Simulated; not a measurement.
# C₄H₂F₄: single points with varied inputs, part 2 of 2

Gaussian basis; the settings change from run to run. The steps go on from the part before.

## 6. B2GP-PLYP/pcseg-2

This run has multiplicity 3.

in.yaml reads:

```yaml
crystal:
  periodic: [false, false, false]
  atoms:
    - {symbol: F, position_ang: [1.191134, -1.398775, 2.168678]}
    - {symbol: C, position_ang: [-0.001872, -1.382028, 1.531654]}
    - {symbol: F, position_ang: [-0.233998, -2.625246, 1.052285]}
    - {symbol: C, position_ang: [0.022778, -0.414722, 0.436883]}
    - {symbol: C, position_ang: [-0.003216, 0.405376, -0.435511]}
    - {symbol: C, position_ang: [0.019452, 1.372641, -1.530353]}
    - {symbol: F, position_ang: [-1.163252, 1.364341, -2.186430]}
    - {symbol: F, position_ang: [0.218041, 2.620661, -1.048296]}
    - {symbol: H, position_ang: [-0.779640, -1.145377, 2.264628]}
    - {symbol: H, position_ang: [0.813674, 1.151929, -2.250537]}
basis:
  gaussian: {orbitals: pcseg-2}
magnetization: {spin_polarized: true, initial_magnetization: 2}
hamiltonian: {xc: {name: B2GP-PLYP}}
```

Started as:

```
dft run in.yaml --threads 4 --pin off --events-out ev --progress --plain --max-ram 11315MiB
```

Log, cut to the lines that bear on the results:

```text
Functional definition: B2GP-PLYP
  name "B2GP-PLYP"
  cite "Karton, Tarnopolsky, Lamère, Schatz & Martin, J. Phys. Chem. A 112, 12868 (2008) doi:10.1021/jp801805p"
  cite "Becke, Phys. Rev. A 38, 3098 (1988) doi:10.1103/PhysRevA.38.3098"
  cite "Lee, Yang & Parr, Phys. Rev. B 37, 785 (1988) doi:10.1103/PhysRevB.37.785"
[...]
1634 factors; integrals over basis functions are off by at most 6.7e-4 eV
[...]
mean field -15016.82191300 eV, -551.8580265352 hartree, gradient 3.2e-6 eV, S^2 2.011496; 2 other end points of the search recorded, 0 dependent functions left out
8 core orbitals not correlated: weight in the atoms' cores, before any rotation towards them, 1.000 or more for the frozen orbitals, at most 0.000 for the correlated occupied ones
reference -15016.82204338 eV, -551.8580313267 hartree; 24, 22 occupied and 236, 238 virtual orbitals, 1634 factors
second order -46.95248873 eV of doubles, -0.00000000 eV of singles
Total energy: -15033.72493932 eV, -552.4792012954 hartree
```

Run time: 19 s. Hardware: 4 threads of Intel Xeon 6975P-C, shared host; peak memory 1.1 GiB.

⟨S²⟩ 2.011.

## 7. PBE0-DH/6-31G*

Options: high accuracy.

Edit in.yaml of step 6 so:

```diff
@@ -14,4 +14,5 @@
 basis:
-  gaussian: {orbitals: pcseg-2}
-magnetization: {spin_polarized: true, initial_magnetization: 2}
-hamiltonian: {xc: {name: B2GP-PLYP}}
+  gaussian: {orbitals: "6-31G*"}
+hamiltonian: {xc: {name: PBE0-DH}}
+accuracy: high
+output: {forces: true}
```

Same command.

Log, cut to the lines that bear on the results:

```text
Functional definition: PBE0-DH
  name "PBE0-DH"
  cite "Brémond & Adamo, J. Chem. Phys. 135, 024106 (2011) doi:10.1063/1.3604569"
  cite "Perdew, Burke & Ernzerhof, Phys. Rev. Lett. 77, 3865 (1996) doi:10.1103/PhysRevLett.77.3865"
[...]
2726 factors; integrals over basis functions are off by at most 3.5e-8 eV
[...]
mean field -15023.34275612 eV, -552.0976631001 hartree, gradient 6.2e-8 eV, S^2 0.000000; 0 other end points of the search recorded, 0 dependent functions left out
8 core orbitals not correlated: weight in the atoms' cores, before any rotation towards them, 1.000 or more for the frozen orbitals, at most 0.000 for the correlated occupied ones
reference -15023.34275708 eV, -552.0976631354 hartree; 23, 23 occupied and 93, 93 virtual orbitals, 2726 factors
second order -39.50935622 eV of doubles, -0.00000000 eV of singles
[...]
Total energy: -15028.28142661 eV, -552.2791558930 hartree
Atom 0 at     1.191134    -1.398775     2.168678 Å, force    -0.156157     0.051621    -0.120557 eV/Å
Atom 1 at    -0.001872    -1.382028     1.531654 Å, force    -0.005808    -0.200622     0.230011 eV/Å
Atom 2 at    -0.233998    -2.625246     1.052285 Å, force     0.018994     0.201906     0.017410 eV/Å
Atom 3 at     0.022778    -0.414722     0.436883 Å, force     0.024626    -0.369278     0.371056 eV/Å
Atom 4 at    -0.003216     0.405376    -0.435511 Å, force    -0.027336     0.368231    -0.371752 eV/Å
Atom 5 at     0.019452     1.372641    -1.530353 Å, force     0.006841     0.201137    -0.230006 eV/Å
Atom 6 at    -1.163252     1.364341    -2.186430 Å, force     0.155649    -0.047687     0.122596 eV/Å
Atom 7 at     0.218041     2.620661    -1.048296 Å, force    -0.014537    -0.202720    -0.017041 eV/Å
Atom 8 at    -0.779640    -1.145377     2.264628 Å, force     0.112504    -0.037517    -0.102488 eV/Å
Atom 9 at     0.813674     1.151929    -2.250537 Å, force    -0.114776     0.034930     0.100770 eV/Å
Dipole moment:     0.005012     0.004592     0.003722 e Å
```

Run time: 7.5 s. Hardware: 4 threads of Intel Xeon 6975P-C, shared host; peak memory 0.67 GiB.

Largest force 0.524 eV/Å, dipole 0.04 D.

## 8. revPBE/def2-TZVP

Options: atoms shaken by 0.15 Å.

in.yaml reads:

```yaml
crystal:
  periodic: [false, false, false]
  atoms:
    - {symbol: F, position_ang: [1.077958, -1.328096, 2.455314]}
    - {symbol: C, position_ang: [-0.164317, -1.369937, 1.401969]}
    - {symbol: F, position_ang: [-0.167339, -2.705764, 1.206367]}
    - {symbol: C, position_ang: [-0.058514, -0.337850, 0.699679]}
    - {symbol: C, position_ang: [-0.144790, 0.558233, -0.284991]}
    - {symbol: C, position_ang: [-0.101223, 1.199213, -1.359194]}
    - {symbol: F, position_ang: [-1.010350, 1.483384, -2.301387]}
    - {symbol: F, position_ang: [-0.093034, 2.955992, -1.307534]}
    - {symbol: H, position_ang: [-0.892873, -1.210685, 2.050845]}
    - {symbol: H, position_ang: [0.831884, 1.261282, -2.208033]}
basis:
  gaussian: {orbitals: def2-TZVP}
hamiltonian: {xc: {name: revPBE}}
```

Same command.

Log:

```text
Functional definition: revPBE
  name "revPBE"
  cite "Zhang & Yang, Phys. Rev. Lett. 80, 890 (1998) doi:10.1103/PhysRevLett.80.890"
  cite "Perdew, Burke & Ernzerhof, Phys. Rev. Lett. 77, 3865 (1996) doi:10.1103/PhysRevLett.77.3865"
  parameter kappa = 1.245
  parameter beta = 0.06672455060314922
  exchange = pbe_x(kappa = kappa, mu = beta*pi^2/3)
  correlation = pbe_c(beta = beta)
1432 factors; their error is unknown
mean field evaluation 1: about -15035.0107 eV, gradient 5.5e1 eV
mean field evaluation 2: about -15031.5001 eV, gradient 6.8e1 eV
mean field evaluation 4: about -15040.5612 eV, gradient 1.6e1 eV
mean field evaluation 8: about -15041.1252 eV, gradient 8.6e-1 eV
mean field evaluation 16: about -15041.0936 eV, gradient 6.4e-3 eV
mean field -15041.09358855 eV, -552.7499941597 hartree, gradient 6.9e-5 eV, S^2 0.000000; 0 other end points of the search recorded, 0 dependent functions left out
reference -15041.09362981 eV, -552.7499956761 hartree; 31, 31 occupied and 229, 229 virtual orbitals, 1432 factors
Total energy: -15041.09362981 eV, -552.7499956761 hartree
```

Wall time 1.4 s (4 threads of Intel Xeon 6975P-C, shared host); peak memory 0.32 GiB.

## 9. PBE/def2-TZVPD

Set apart from the defaults: charge +1, multiplicity 2, atoms shaken by 0.15 Å, finite nuclei, D3(BJ) dispersion.

in.yaml reads:

```yaml
crystal:
  periodic: [false, false, false]
  atoms:
    - {symbol: F, position_ang: [1.326564, -1.259444, 2.277214]}
    - {symbol: C, position_ang: [0.285512, -1.397658, 1.560695]}
    - {symbol: F, position_ang: [-0.064309, -2.831945, 1.123328]}
    - {symbol: C, position_ang: [0.095952, -0.515750, 0.493200]}
    - {symbol: C, position_ang: [0.058928, 0.475366, -0.396899]}
    - {symbol: C, position_ang: [-0.002800, 1.412366, -1.384878]}
    - {symbol: F, position_ang: [-1.339610, 1.373458, -2.234293]}
    - {symbol: F, position_ang: [0.253259, 2.708014, -0.861313]}
    - {symbol: H, position_ang: [-0.691832, -1.400878, 2.397780]}
    - {symbol: H, position_ang: [0.603685, 1.114645, -2.198493]}
basis:
  gaussian: {orbitals: def2-TZVPD, nuclear_model: gaussian}
total_charge: 1
magnetization: {spin_polarized: true, initial_magnetization: 1}
hamiltonian: {xc: {name: PBE}, dispersion: d3bj}
```

Launched as before.

Log:

```text
Functional definition: PBE
  name "PBE"
  cite "Perdew, Burke & Ernzerhof, Phys. Rev. Lett. 77, 3865 (1996) doi:10.1103/PhysRevLett.77.3865"
  parent pbe
  parameter kappa = 0.804
  parameter beta = 0.06672455060314922
  exchange = pbe_x(kappa = kappa, mu = beta*pi^2/3)
  correlation = pbe_c(beta = beta)
1586 factors; their error is unknown
mean field evaluation 1: about -15014.8125 eV, gradient 5.0e1 eV
mean field evaluation 2: about -14979.3976 eV, gradient 1.0e2 eV
mean field evaluation 4: about -15021.5173 eV, gradient 2.2e1 eV
mean field evaluation 8: about -15023.6303 eV, gradient 3.7e0 eV
mean field evaluation 16: about -15023.6534 eV, gradient 1.5e-1 eV
mean field evaluation 32: about -15023.6535 eV, gradient 1.9e-4 eV
mean field evaluation 64: about -15023.1014 eV, gradient 4.1e0 eV
mean field -15023.65349212 eV, -552.1090824372 hartree, gradient 1.2e-5 eV, S^2 0.753366; 6 other end points of the search recorded, 0 dependent functions left out
reference -15023.65356306 eV, -552.1090850443 hartree; 31, 30 occupied and 295, 296 virtual orbitals, 1586 factors
Total energy: -15023.81745750 eV, -552.1151080538 hartree
```

Run time: 8.5 s. Hardware: 4 threads of Intel Xeon 6975P-C, shared host; peak memory 0.73 GiB.

⟨S²⟩ 0.753.

## 10. B3LYP5/x2c-TZVPPall

in.yaml reads:

```yaml
crystal:
  periodic: [false, false, false]
  atoms:
    - {symbol: F, position_ang: [1.191134, -1.398775, 2.168678]}
    - {symbol: C, position_ang: [-0.001872, -1.382028, 1.531654]}
    - {symbol: F, position_ang: [-0.233998, -2.625246, 1.052285]}
    - {symbol: C, position_ang: [0.022778, -0.414722, 0.436883]}
    - {symbol: C, position_ang: [-0.003216, 0.405376, -0.435511]}
    - {symbol: C, position_ang: [0.019452, 1.372641, -1.530353]}
    - {symbol: F, position_ang: [-1.163252, 1.364341, -2.186430]}
    - {symbol: F, position_ang: [0.218041, 2.620661, -1.048296]}
    - {symbol: H, position_ang: [-0.779640, -1.145377, 2.264628]}
    - {symbol: H, position_ang: [0.813674, 1.151929, -2.250537]}
basis:
  gaussian: {orbitals: x2c-TZVPPall}
hamiltonian: {xc: {name: B3LYP5}}
output: {forces: true}
```

The command is unchanged.

Log, cut to the lines that bear on the results:

```text
Functional definition: B3LYP5
  name "B3LYP5"
  cite "Stephens, Devlin, Chabalowski & Frisch, J. Phys. Chem. 98, 11623 (1994) doi:10.1021/j100096a001"
  cite "Becke, Phys. Rev. A 38, 3098 (1988) doi:10.1103/PhysRevA.38.3098"
  cite "Lee, Yang & Parr, Phys. Rev. B 37, 785 (1988) doi:10.1103/PhysRevB.37.785"
  cite "Vosko, Wilk & Nusair, Can. J. Phys. 58, 1200 (1980) doi:10.1139/p80-159"
[...]
1462 factors; their error is unknown
[...]
mean field -15057.02180355 eV, -553.3353452645 hartree, gradient 2.2e-5 eV, S^2 0.000000; 0 other end points of the search recorded, 0 dependent functions left out
[...]
reference -15057.02204007 eV, -553.3353539565 hartree; 31, 31 occupied and 245, 245 virtual orbitals, 1462 factors
Total energy: -15057.02204007 eV, -553.3353539565 hartree
Relativity: scalar
Atom 0 at     1.191134    -1.398775     2.168678 Å, force     0.409754    -0.011914     0.243310 eV/Å
Atom 1 at    -0.001872    -1.382028     1.531654 Å, force    -0.361470     0.385493     0.039554 eV/Å
Atom 2 at    -0.233998    -2.625246     1.052285 Å, force    -0.091472    -0.443526    -0.148581 eV/Å
Atom 3 at     0.022778    -0.414722     0.436883 Å, force    -0.009756     0.088019    -0.089159 eV/Å
Atom 4 at    -0.003216     0.405376    -0.435511 Å, force     0.008403    -0.088205     0.089116 eV/Å
Atom 5 at     0.019452     1.372641    -1.530353 Å, force     0.371108    -0.377672    -0.033506 eV/Å
Atom 6 at    -1.163252     1.364341    -2.186430 Å, force    -0.405421     0.003878    -0.250245 eV/Å
Atom 7 at     0.218041     2.620661    -1.048296 Å, force     0.079861     0.445234     0.150171 eV/Å
Atom 8 at    -0.779640    -1.145377     2.264628 Å, force     0.049986    -0.030277    -0.030562 eV/Å
Atom 9 at     0.813674     1.151929    -2.250537 Å, force    -0.050992     0.028970     0.029902 eV/Å
Dipole moment:     0.005114     0.004704     0.003792 e Å
```

It took 3.1 s on 4 threads of Intel Xeon 6975P-C, shared host; peak memory 0.8 GiB.

Largest force 0.531 eV/Å, dipole 0.04 D.

## 11. The runs in one table

| level | charge | multiplicity | geometry | functions | energy (eV) | time |
| --- | --- | --- | --- | --- | --- | --- |
| BHLYP/def2-mTZVP | 0 | 1 | shaken | 158 | -15031.555 | 1.4 s |
| BHLYP/cc-pVDZ | 0 | 1 | relaxed | 122 | -15039.872 | 0.9 s |
| r2SCAN50/pcseg-2 | 0 | 3 | shaken | 268 | -15035.230 | 50 s |
| B2GP-PLYP/aug-cc-pVDZ | 0 | 1 | relaxed | 202 | -15032.807 | 9 s |
| B2GP-PLYP/pcseg-2 | 0 | 3 | relaxed | 268 | -15033.725 | 19 s |
| PBE0-DH/6-31G* | 0 | 1 | relaxed | 124 | -15028.281 | 7.5 s |
| revPBE/def2-TZVP | 0 | 1 | shaken | 260 | -15041.094 | 1.4 s |
| PBE/def2-TZVPD | 1 | 2 | shaken | 326 | -15023.817 | 8.5 s |
| B3LYP5/x2c-TZVPPall | 0 | 1 | relaxed | 276 | -15057.022 | 3.1 s |

## 12. Summary of results

This closing draws on all 2 parts.

| quantity | value |
| --- | --- |
| runs | 9 |
| quickest | BHLYP/cc-pVDZ, 0.9 s |
| slowest | r2SCAN50/pcseg-2, 50 s |
| spread of total energies, same state and geometry | 28.7 eV |
| dipole, same state and geometry | 0.04 to 0.04 D |

In words: r2SCAN50/pcseg-2 took 56 times as long as BHLYP/cc-pVDZ. The jobs differ in tasks and options as well as level. The totals spread over 29 eV; they can't be compared across methods or bases. At the PBE0-D4/def2-TZVP geometry and in the same state, the sound runs without point charges leave forces up to 1.69 eV/Å (B2GP-PLYP/aug-cc-pVDZ), against 64.7 eV/Å where the atoms were moved.
